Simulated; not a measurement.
# BGe (quartet): B3LYP, r2SCANh over a scan of the distance Ge1–B2, cc-pVDZ

Aim: run BGe (quartet) with these functionals over a scan of the distance Ge1–B2, and hold them against the top wave-function level at the same points.

The runs use an electronic-structure code, Gaussian basis; cc-pVDZ, all electrons in the functionals.

The runs, in order: B3LYP, r2SCANh, at 1.610 Å; 1.780 Å; 1.977 Å; 2.225 Å; 2.379 Å; 2.777 Å; 3.117 Å; 3.661 Å; 4.291 Å; 5.214 Å; 6.771 Å.

16 further runs of the same task are left out: 1 for a known fault of the program, 11 that didn't finish, 4 set aside as unsound or not needed.

**1. What is computed**

The geometry derives from a PBE0/def2-TZVP stationary point (not a proven minimum). One bond is set to the value named and the two fragments are kept rigid. No spin-orbit coupling is included. The filled d shell of Ge may be among the frozen orbitals whatever the setting's name suggests; the logs give the count.

2 atoms, charge 0, spin multiplicity 4.

Atoms are counted from 1 here; the program's logs count them from 0.

Bond lengths: Ge1–B2 1.977 Å.

Geometry (Å):

```xyz
2
BGe
Ge    0.00000    0.00000    0.00000
B     0.00000    0.00000    1.97740
```

No dispersion term is added. B3LYP takes the VWN-RPA correlation.

The geometry shown and the zero of energy belong to the point 1.977 Å. The yardstick, FCI, and other wave-function levels (R restricted, U unrestricted, valence and pair active spaces) come from earlier runs.

**2. B3LYP, 1.610 Å**

Input file in.yaml:

```yaml
crystal:
  periodic: [false, false, false]
  atoms:
    - {symbol: Ge, position_ang: [0.000000, 0.000000, 0.000000]}
    - {symbol: B, position_ang: [0.000000, 0.000000, 1.610000]}
basis:
  gaussian: {orbitals: cc-pVDZ}
magnetization: {spin_polarized: true, initial_magnetization: 3}
hamiltonian: {xc: {name: B3LYP}}
```

Run with:

```
> dft run in.yaml --threads 1 --pin off --events-out ev --progress --plain --max-ram 2393MiB
```

Standard output:

```text
Functional definition: B3LYP
  name "B3LYP"
  cite "Stephens, Devlin, Chabalowski & Frisch, J. Phys. Chem. 98, 11623 (1994) doi:10.1021/j100096a001"
  cite "Becke, Phys. Rev. A 38, 3098 (1988) doi:10.1103/PhysRevA.38.3098"
  cite "Lee, Yang & Parr, Phys. Rev. B 37, 785 (1988) doi:10.1103/PhysRevB.37.785"
  cite "Vosko, Wilk & Nusair, Can. J. Phys. 58, 1200 (1980) doi:10.1139/p80-159"
  parameter a0 = 0.2
  parameter ax = 0.72
  parameter ac = 0.81
  exchange = (1 - a0 - ax)*slater_x + ax*b88_x + a0*exact_x
  correlation = (1 - ac)*vwn_rpa_c + ac*lyp_c
462 factors; integrals over basis functions are off by at most 1.1e-3 eV
mean field evaluation 1: about -57186.8680 eV, gradient 1.3e1 eV
mean field evaluation 2: about -57185.5268 eV, gradient 1.7e1 eV
mean field evaluation 4: about -57188.3481 eV, gradient 7.8e-1 eV
mean field evaluation 8: about -57188.3725 eV, gradient 1.1e-2 eV
mean field evaluation 16: about -57187.2778 eV, gradient 4.9e0 eV
mean field -57188.37253961 eV, -2101.6339271596 hartree, gradient 2.2e-5 eV, S^2 3.752032; 1 other end points of the search recorded, 0 dependent functions left out
reference -57188.37269306 eV, -2101.6339327986 hartree; 20, 17 occupied and 21, 24 virtual orbitals, 462 factors
Total energy: -57188.37269306 eV, -2101.6339327986 hartree
```

Wall time 2.1 s (1 thread of Arm Neoverse N1, shared host).

From the report: ⟨S²⟩ of the determinant 3.752 (pure quartet: 3.75).

**3. B3LYP, 1.780 Å**

Changes to in.yaml since step 2:

```diff
@@ -4,3 +4,3 @@
     - {symbol: Ge, position_ang: [0.000000, 0.000000, 0.000000]}
-    - {symbol: B, position_ang: [0.000000, 0.000000, 1.610000]}
+    - {symbol: B, position_ang: [0.000000, 0.000000, 1.780000]}
 basis:
```

Same command.

Standard output:

```text
Functional definition: B3LYP
  name "B3LYP"
  cite "Stephens, Devlin, Chabalowski & Frisch, J. Phys. Chem. 98, 11623 (1994) doi:10.1021/j100096a001"
  cite "Becke, Phys. Rev. A 38, 3098 (1988) doi:10.1103/PhysRevA.38.3098"
  cite "Lee, Yang & Parr, Phys. Rev. B 37, 785 (1988) doi:10.1103/PhysRevB.37.785"
  cite "Vosko, Wilk & Nusair, Can. J. Phys. 58, 1200 (1980) doi:10.1139/p80-159"
  parameter a0 = 0.2
  parameter ax = 0.72
  parameter ac = 0.81
  exchange = (1 - a0 - ax)*slater_x + ax*b88_x + a0*exact_x
  correlation = (1 - ac)*vwn_rpa_c + ac*lyp_c
462 factors; integrals over basis functions are off by at most 1.2e-3 eV
mean field evaluation 1: about -57188.7176 eV, gradient 1.1e1 eV
mean field evaluation 2: about -57187.0883 eV, gradient 1.7e1 eV
mean field evaluation 4: about -57189.8773 eV, gradient 6.8e-1 eV
mean field evaluation 8: about -57189.8987 eV, gradient 1.5e-2 eV
mean field evaluation 16: about -57189.8987 eV, gradient 3.4e-5 eV
mean field -57189.89872159 eV, -2101.6900133126 hartree, gradient 3.4e-5 eV, S^2 3.751633; 0 other end points of the search recorded, 0 dependent functions left out
reference -57189.89887782 eV, -2101.6900190540 hartree; 20, 17 occupied and 21, 24 virtual orbitals, 462 factors
Total energy: -57189.89887782 eV, -2101.6900190540 hartree
```

It took 2 s on 1 thread of Arm Neoverse N1, shared host.

From the report: ⟨S²⟩ of the determinant 3.752 (pure quartet: 3.75).

**4. B3LYP, 1.977 Å**

Changes to in.yaml since step 3:

```diff
@@ -4,3 +4,3 @@
     - {symbol: Ge, position_ang: [0.000000, 0.000000, 0.000000]}
-    - {symbol: B, position_ang: [0.000000, 0.000000, 1.780000]}
+    - {symbol: B, position_ang: [0.000000, 0.000000, 1.977400]}
 basis:
```

Same command.

Standard output:

```text
Functional definition: B3LYP
  name "B3LYP"
  cite "Stephens, Devlin, Chabalowski & Frisch, J. Phys. Chem. 98, 11623 (1994) doi:10.1021/j100096a001"
  cite "Becke, Phys. Rev. A 38, 3098 (1988) doi:10.1103/PhysRevA.38.3098"
  cite "Lee, Yang & Parr, Phys. Rev. B 37, 785 (1988) doi:10.1103/PhysRevB.37.785"
  cite "Vosko, Wilk & Nusair, Can. J. Phys. 58, 1200 (1980) doi:10.1139/p80-159"
  parameter a0 = 0.2
  parameter ax = 0.72
  parameter ac = 0.81
  exchange = (1 - a0 - ax)*slater_x + ax*b88_x + a0*exact_x
  correlation = (1 - ac)*vwn_rpa_c + ac*lyp_c
462 factors; integrals over basis functions are off by at most 9.8e-4 eV
mean field evaluation 1: about -57189.4499 eV, gradient 9.9e0 eV
mean field evaluation 2: about -57187.4280 eV, gradient 1.7e1 eV
mean field evaluation 4: about -57190.3621 eV, gradient 6.0e-1 eV
mean field evaluation 8: about -57190.3787 eV, gradient 1.7e-2 eV
mean field -57190.37875598 eV, -2101.7076542512 hartree, gradient 7.9e-5 eV, S^2 3.751505; 0 other end points of the search recorded, 0 dependent functions left out
reference -57190.37891761 eV, -2101.7076601912 hartree; 20, 17 occupied and 21, 24 virtual orbitals, 462 factors
Total energy: -57190.37891761 eV, -2101.7076601912 hartree
```

Run time: 2 s. Hardware: 1 thread of Arm Neoverse N1, shared host.

From the report: ⟨S²⟩ of the determinant 3.752 (pure quartet: 3.75).

**5. B3LYP, 2.225 Å**

Changes to in.yaml since step 4:

```diff
@@ -4,3 +4,3 @@
     - {symbol: Ge, position_ang: [0.000000, 0.000000, 0.000000]}
-    - {symbol: B, position_ang: [0.000000, 0.000000, 1.977400]}
+    - {symbol: B, position_ang: [0.000000, 0.000000, 2.225000]}
 basis:
```

Launched as before.

Standard output:

```text
Functional definition: B3LYP
  name "B3LYP"
  cite "Stephens, Devlin, Chabalowski & Frisch, J. Phys. Chem. 98, 11623 (1994) doi:10.1021/j100096a001"
  cite "Becke, Phys. Rev. A 38, 3098 (1988) doi:10.1103/PhysRevA.38.3098"
  cite "Lee, Yang & Parr, Phys. Rev. B 37, 785 (1988) doi:10.1103/PhysRevB.37.785"
  cite "Vosko, Wilk & Nusair, Can. J. Phys. 58, 1200 (1980) doi:10.1139/p80-159"
  parameter a0 = 0.2
  parameter ax = 0.72
  parameter ac = 0.81
  exchange = (1 - a0 - ax)*slater_x + ax*b88_x + a0*exact_x
  correlation = (1 - ac)*vwn_rpa_c + ac*lyp_c
462 factors; integrals over basis functions are off by at most 7.8e-4 eV
mean field evaluation 1: about -57189.4463 eV, gradient 8.3e0 eV
mean field evaluation 2: about -57187.1582 eV, gradient 1.6e1 eV
mean field evaluation 4: about -57190.1253 eV, gradient 5.7e-1 eV
mean field evaluation 8: about -57190.1392 eV, gradient 1.2e-2 eV
mean field evaluation 16: about -57190.1392 eV, gradient 1.1e-5 eV
mean field -57190.13924389 eV, -2101.6988523443 hartree, gradient 5.2e-6 eV, S^2 3.752119; 0 other end points of the search recorded, 0 dependent functions left out
reference -57190.13941258 eV, -2101.6988585437 hartree; 20, 17 occupied and 21, 24 virtual orbitals, 462 factors
Total energy: -57190.13941258 eV, -2101.6988585437 hartree
```

Wall time 2 s (1 thread of Arm Neoverse N1, shared host).

From the report: ⟨S²⟩ of the determinant 3.752 (pure quartet: 3.75).

From 1.977 Å: +23.1 kJ/mol.

**6. B3LYP, 2.379 Å**

Changes to in.yaml since step 5:

```diff
@@ -4,3 +4,3 @@
     - {symbol: Ge, position_ang: [0.000000, 0.000000, 0.000000]}
-    - {symbol: B, position_ang: [0.000000, 0.000000, 2.225000]}
+    - {symbol: B, position_ang: [0.000000, 0.000000, 2.379000]}
 basis:
```

Same command.

Standard output:

```text
Functional definition: B3LYP
  name "B3LYP"
  cite "Stephens, Devlin, Chabalowski & Frisch, J. Phys. Chem. 98, 11623 (1994) doi:10.1021/j100096a001"
  cite "Becke, Phys. Rev. A 38, 3098 (1988) doi:10.1103/PhysRevA.38.3098"
  cite "Lee, Yang & Parr, Phys. Rev. B 37, 785 (1988) doi:10.1103/PhysRevB.37.785"
  cite "Vosko, Wilk & Nusair, Can. J. Phys. 58, 1200 (1980) doi:10.1139/p80-159"
  parameter a0 = 0.2
  parameter ax = 0.72
  parameter ac = 0.81
  exchange = (1 - a0 - ax)*slater_x + ax*b88_x + a0*exact_x
  correlation = (1 - ac)*vwn_rpa_c + ac*lyp_c
462 factors; integrals over basis functions are off by at most 1.1e-3 eV
mean field evaluation 1: about -57189.2643 eV, gradient 7.3e0 eV
mean field evaluation 2: about -57187.0801 eV, gradient 1.5e1 eV
mean field evaluation 4: about -57189.8108 eV, gradient 5.8e-1 eV
mean field evaluation 8: about -57189.8241 eV, gradient 9.6e-3 eV
mean field evaluation 16: about -57189.8241 eV, gradient 1.0e-5 eV
mean field -57189.82407199 eV, -2101.6872699905 hartree, gradient 8.5e-6 eV, S^2 3.752741; 1 other end points of the search recorded, 0 dependent functions left out
reference -57189.82424431 eV, -2101.6872763232 hartree; 20, 17 occupied and 21, 24 virtual orbitals, 462 factors
Total energy: -57189.82424431 eV, -2101.6872763232 hartree
```

Run time: 2.1 s. Hardware: 1 thread of Arm Neoverse N1, shared host.

From the report: ⟨S²⟩ of the determinant 3.753 (pure quartet: 3.75).

From 1.977 Å: +53.5 kJ/mol.

**7. B3LYP, 2.777 Å**

Changes to in.yaml since step 6:

```diff
@@ -4,3 +4,3 @@
     - {symbol: Ge, position_ang: [0.000000, 0.000000, 0.000000]}
-    - {symbol: B, position_ang: [0.000000, 0.000000, 2.379000]}
+    - {symbol: B, position_ang: [0.000000, 0.000000, 2.777000]}
 basis:
```

Same command.

Standard output:

```text
Functional definition: B3LYP
  name "B3LYP"
  cite "Stephens, Devlin, Chabalowski & Frisch, J. Phys. Chem. 98, 11623 (1994) doi:10.1021/j100096a001"
  cite "Becke, Phys. Rev. A 38, 3098 (1988) doi:10.1103/PhysRevA.38.3098"
  cite "Lee, Yang & Parr, Phys. Rev. B 37, 785 (1988) doi:10.1103/PhysRevB.37.785"
  cite "Vosko, Wilk & Nusair, Can. J. Phys. 58, 1200 (1980) doi:10.1139/p80-159"
  parameter a0 = 0.2
  parameter ax = 0.72
  parameter ac = 0.81
  exchange = (1 - a0 - ax)*slater_x + ax*b88_x + a0*exact_x
  correlation = (1 - ac)*vwn_rpa_c + ac*lyp_c
462 factors; integrals over basis functions are off by at most 1.1e-3 eV
mean field evaluation 1: about -57188.7346 eV, gradient 4.2e0 eV
mean field evaluation 2: about -57187.7116 eV, gradient 9.7e0 eV
mean field evaluation 4: about -57188.9494 eV, gradient 5.1e-1 eV
mean field evaluation 8: about -57188.9613 eV, gradient 1.2e-2 eV
mean field evaluation 16: about -57188.9613 eV, gradient 4.9e-5 eV
mean field -57188.96128391 eV, -2101.6555631134 hartree, gradient 1.4e-5 eV, S^2 3.753401; 2 other end points of the search recorded, 0 dependent functions left out
reference -57188.96146289 eV, -2101.6555696910 hartree; 20, 17 occupied and 21, 24 virtual orbitals, 462 factors
Total energy: -57188.96146289 eV, -2101.6555696910 hartree
```

Wall time 2.6 s (1 thread of Arm Neoverse N1, shared host).

From the report: ⟨S²⟩ of the determinant 3.753 (pure quartet: 3.75).

From 1.977 Å: +136.8 kJ/mol.

**8. B3LYP, 3.117 Å**

Changes to in.yaml since step 7:

```diff
@@ -4,3 +4,3 @@
     - {symbol: Ge, position_ang: [0.000000, 0.000000, 0.000000]}
-    - {symbol: B, position_ang: [0.000000, 0.000000, 2.777000]}
+    - {symbol: B, position_ang: [0.000000, 0.000000, 3.117000]}
 basis:
```

Same command.

Standard output:

```text
Functional definition: B3LYP
  name "B3LYP"
  cite "Stephens, Devlin, Chabalowski & Frisch, J. Phys. Chem. 98, 11623 (1994) doi:10.1021/j100096a001"
  cite "Becke, Phys. Rev. A 38, 3098 (1988) doi:10.1103/PhysRevA.38.3098"
  cite "Lee, Yang & Parr, Phys. Rev. B 37, 785 (1988) doi:10.1103/PhysRevB.37.785"
  cite "Vosko, Wilk & Nusair, Can. J. Phys. 58, 1200 (1980) doi:10.1139/p80-159"
  parameter a0 = 0.2
  parameter ax = 0.72
  parameter ac = 0.81
  exchange = (1 - a0 - ax)*slater_x + ax*b88_x + a0*exact_x
  correlation = (1 - ac)*vwn_rpa_c + ac*lyp_c
462 factors; integrals over basis functions are off by at most 8.7e-4 eV
mean field evaluation 1: about -57188.2509 eV, gradient 2.2e0 eV
mean field evaluation 2: about -57188.2540 eV, gradient 2.4e0 eV
mean field evaluation 4: about -57188.3396 eV, gradient 3.7e-1 eV
mean field evaluation 8: about -57188.3540 eV, gradient 1.9e-1 eV
mean field evaluation 16: about -57188.3556 eV, gradient 1.6e-4 eV
mean field evaluation 32: about -57187.6899 eV, gradient 2.7e-1 eV
mean field evaluation 64: about -57187.5545 eV, gradient 2.3e0 eV
mean field -57188.35558444 eV, -2101.6333040686 hartree, gradient 1.1e-5 eV, S^2 3.752934; 6 other end points of the search recorded, 0 dependent functions left out
reference -57188.35577007 eV, -2101.6333108904 hartree; 20, 17 occupied and 21, 24 virtual orbitals, 462 factors
Total energy: -57188.35577007 eV, -2101.6333108904 hartree
```

Wall time 6.5 s (1 thread of Arm Neoverse N1, shared host).

From the report: ⟨S²⟩ of the determinant 3.753 (pure quartet: 3.75).

From 1.977 Å: +195.2 kJ/mol.

**9. B3LYP, 3.661 Å**

Changes to in.yaml since step 8:

```diff
@@ -4,3 +4,3 @@
     - {symbol: Ge, position_ang: [0.000000, 0.000000, 0.000000]}
-    - {symbol: B, position_ang: [0.000000, 0.000000, 3.117000]}
+    - {symbol: B, position_ang: [0.000000, 0.000000, 3.661000]}
 basis:
```

The command is unchanged.

Standard output:

```text
Functional definition: B3LYP
  name "B3LYP"
  cite "Stephens, Devlin, Chabalowski & Frisch, J. Phys. Chem. 98, 11623 (1994) doi:10.1021/j100096a001"
  cite "Becke, Phys. Rev. A 38, 3098 (1988) doi:10.1103/PhysRevA.38.3098"
  cite "Lee, Yang & Parr, Phys. Rev. B 37, 785 (1988) doi:10.1103/PhysRevB.37.785"
  cite "Vosko, Wilk & Nusair, Can. J. Phys. 58, 1200 (1980) doi:10.1139/p80-159"
  parameter a0 = 0.2
  parameter ax = 0.72
  parameter ac = 0.81
  exchange = (1 - a0 - ax)*slater_x + ax*b88_x + a0*exact_x
  correlation = (1 - ac)*vwn_rpa_c + ac*lyp_c
462 factors; integrals over basis functions are off by at most 3.6e-4 eV
mean field evaluation 1: about -57186.8486 eV, gradient 6.7e0 eV
mean field evaluation 2: about -57164.7697 eV, gradient 3.3e1 eV
mean field evaluation 4: about -57187.5399 eV, gradient 2.9e0 eV
mean field evaluation 8: about -57187.7503 eV, gradient 5.8e-2 eV
mean field evaluation 16: about -57187.7561 eV, gradient 2.0e-4 eV
mean field evaluation 32: about -57187.2782 eV, gradient 5.4e-1 eV
mean field evaluation 64: about -57187.6953 eV, gradient 1.6e-1 eV
mean field evaluation 96: about -57187.5635 eV, gradient 1.6e0 eV
mean field -57187.75605683 eV, -2101.6112718353 hartree, gradient 9.9e-6 eV, S^2 3.753306; 7 other end points of the search recorded, 0 dependent functions left out
reference -57187.75625885 eV, -2101.6112792593 hartree; 20, 17 occupied and 21, 24 virtual orbitals, 462 factors
Total energy: -57187.75625885 eV, -2101.6112792593 hartree
```

Run time: 10 s. Hardware: 1 thread of Arm Neoverse N1, shared host.

From the report: ⟨S²⟩ of the determinant 3.753 (pure quartet: 3.75).

From 1.977 Å: +253.0 kJ/mol.

**10. B3LYP, 4.291 Å**

Changes to in.yaml since step 9:

```diff
@@ -4,3 +4,3 @@
     - {symbol: Ge, position_ang: [0.000000, 0.000000, 0.000000]}
-    - {symbol: B, position_ang: [0.000000, 0.000000, 3.661000]}
+    - {symbol: B, position_ang: [0.000000, 0.000000, 4.291000]}
 basis:
```

Launched as before.

Standard output:

```text
Functional definition: B3LYP
  name "B3LYP"
  cite "Stephens, Devlin, Chabalowski & Frisch, J. Phys. Chem. 98, 11623 (1994) doi:10.1021/j100096a001"
  cite "Becke, Phys. Rev. A 38, 3098 (1988) doi:10.1103/PhysRevA.38.3098"
  cite "Lee, Yang & Parr, Phys. Rev. B 37, 785 (1988) doi:10.1103/PhysRevB.37.785"
  cite "Vosko, Wilk & Nusair, Can. J. Phys. 58, 1200 (1980) doi:10.1139/p80-159"
  parameter a0 = 0.2
  parameter ax = 0.72
  parameter ac = 0.81
  exchange = (1 - a0 - ax)*slater_x + ax*b88_x + a0*exact_x
  correlation = (1 - ac)*vwn_rpa_c + ac*lyp_c
462 factors; integrals over basis functions are off by at most 2.3e-4 eV
mean field evaluation 1: about -57184.6561 eV, gradient 1.0e1 eV
mean field evaluation 2: about -57109.6590 eV, gradient 5.3e1 eV
mean field evaluation 4: about -57167.7994 eV, gradient 3.0e1 eV
mean field evaluation 8: about -57187.5112 eV, gradient 7.0e-2 eV
mean field evaluation 16: about -57187.5113 eV, gradient 1.5e-6 eV
mean field evaluation 32: about -57187.3381 eV, gradient 2.8e-1 eV
mean field evaluation 64: about -57187.4972 eV, gradient 3.4e-1 eV
mean field -57187.51134053 eV, -2101.6022786770 hartree, gradient 1.5e-6 eV, S^2 3.754199; 7 other end points of the search recorded, 0 dependent functions left out
reference -57187.51154692 eV, -2101.6022862619 hartree; 20, 17 occupied and 21, 24 virtual orbitals, 462 factors
Total energy: -57187.51154692 eV, -2101.6022862619 hartree
```

Run time: 10 s. Hardware: 1 thread of Arm Neoverse N1, shared host.

From the report: ⟨S²⟩ of the determinant 3.754 (pure quartet: 3.75).

From 1.977 Å: +276.7 kJ/mol.

**11. B3LYP, 5.214 Å**

Changes to in.yaml since step 10:

```diff
@@ -4,3 +4,3 @@
     - {symbol: Ge, position_ang: [0.000000, 0.000000, 0.000000]}
-    - {symbol: B, position_ang: [0.000000, 0.000000, 4.291000]}
+    - {symbol: B, position_ang: [0.000000, 0.000000, 5.214000]}
 basis:
```

Launched as before.

Standard output:

```text
Functional definition: B3LYP
  name "B3LYP"
  cite "Stephens, Devlin, Chabalowski & Frisch, J. Phys. Chem. 98, 11623 (1994) doi:10.1021/j100096a001"
  cite "Becke, Phys. Rev. A 38, 3098 (1988) doi:10.1103/PhysRevA.38.3098"
  cite "Lee, Yang & Parr, Phys. Rev. B 37, 785 (1988) doi:10.1103/PhysRevB.37.785"
  cite "Vosko, Wilk & Nusair, Can. J. Phys. 58, 1200 (1980) doi:10.1139/p80-159"
  parameter a0 = 0.2
  parameter ax = 0.72
  parameter ac = 0.81
  exchange = (1 - a0 - ax)*slater_x + ax*b88_x + a0*exact_x
  correlation = (1 - ac)*vwn_rpa_c + ac*lyp_c
462 factors; integrals over basis functions are off by at most 3.6e-4 eV
mean field evaluation 1: about -57181.9825 eV, gradient 1.1e1 eV
mean field evaluation 2: about -57099.3846 eV, gradient 5.5e1 eV
mean field evaluation 4: about -57158.3112 eV, gradient 2.9e1 eV
mean field evaluation 8: about -57187.4121 eV, gradient 3.2e-1 eV
mean field evaluation 16: about -57187.4212 eV, gradient 5.6e-6 eV
mean field evaluation 32: about -57187.3817 eV, gradient 2.7e-1 eV
mean field evaluation 64: about -57187.4083 eV, gradient 5.9e-3 eV
mean field -57187.42123569 eV, -2101.5989673854 hartree, gradient 5.7e-6 eV, S^2 3.754527; 7 other end points of the search recorded, 0 dependent functions left out
reference -57187.42146364 eV, -2101.5989757622 hartree; 20, 17 occupied and 21, 24 virtual orbitals, 462 factors
Total energy: -57187.42146364 eV, -2101.5989757622 hartree
```

Wall time 14 s (1 thread of Arm Neoverse N1, shared host).

From the report: ⟨S²⟩ of the determinant 3.755 (pure quartet: 3.75).

From 1.977 Å: +285.4 kJ/mol.

**12. B3LYP, 6.771 Å**

Changes to in.yaml since step 11:

```diff
@@ -4,3 +4,3 @@
     - {symbol: Ge, position_ang: [0.000000, 0.000000, 0.000000]}
-    - {symbol: B, position_ang: [0.000000, 0.000000, 5.214000]}
+    - {symbol: B, position_ang: [0.000000, 0.000000, 6.771000]}
 basis:
```

The command is unchanged.

Standard output:

```text
Functional definition: B3LYP
  name "B3LYP"
  cite "Stephens, Devlin, Chabalowski & Frisch, J. Phys. Chem. 98, 11623 (1994) doi:10.1021/j100096a001"
  cite "Becke, Phys. Rev. A 38, 3098 (1988) doi:10.1103/PhysRevA.38.3098"
  cite "Lee, Yang & Parr, Phys. Rev. B 37, 785 (1988) doi:10.1103/PhysRevB.37.785"
  cite "Vosko, Wilk & Nusair, Can. J. Phys. 58, 1200 (1980) doi:10.1139/p80-159"
  parameter a0 = 0.2
  parameter ax = 0.72
  parameter ac = 0.81
  exchange = (1 - a0 - ax)*slater_x + ax*b88_x + a0*exact_x
  correlation = (1 - ac)*vwn_rpa_c + ac*lyp_c
462 factors; integrals over basis functions are off by at most 6.4e-5 eV
mean field evaluation 1: about -57180.5136 eV, gradient 9.7e0 eV
mean field evaluation 2: about -57092.5030 eV, gradient 5.6e1 eV
mean field evaluation 4: about -57179.7282 eV, gradient 1.3e1 eV
mean field evaluation 8: about -57187.2795 eV, gradient 1.1e0 eV
mean field evaluation 16: about -57187.4001 eV, gradient 7.3e-6 eV
mean field evaluation 32: about -57187.3929 eV, gradient 2.7e-1 eV
mean field evaluation 64: about -57187.3963 eV, gradient 2.8e-2 eV
mean field evaluation 96: about -57187.3976 eV, gradient 1.3e-6 eV
mean field evaluation 128: about -57187.3989 eV, gradient 2.3e-2 eV
mean field -57187.40007240 eV, -2101.5981896486 hartree, gradient 1.9e-6 eV, S^2 3.754617; 9 other end points of the search recorded, 0 dependent functions left out
reference -57187.40032514 eV, -2101.5981989366 hartree; 20, 17 occupied and 21, 24 virtual orbitals, 462 factors
Total energy: -57187.40032514 eV, -2101.5981989366 hartree
```

It took 25 s on 1 thread of Arm Neoverse N1, shared host.

From the report: ⟨S²⟩ of the determinant 3.755 (pure quartet: 3.75).

From 1.977 Å: +287.4 kJ/mol.

(Part 1 of 2 ends here.)
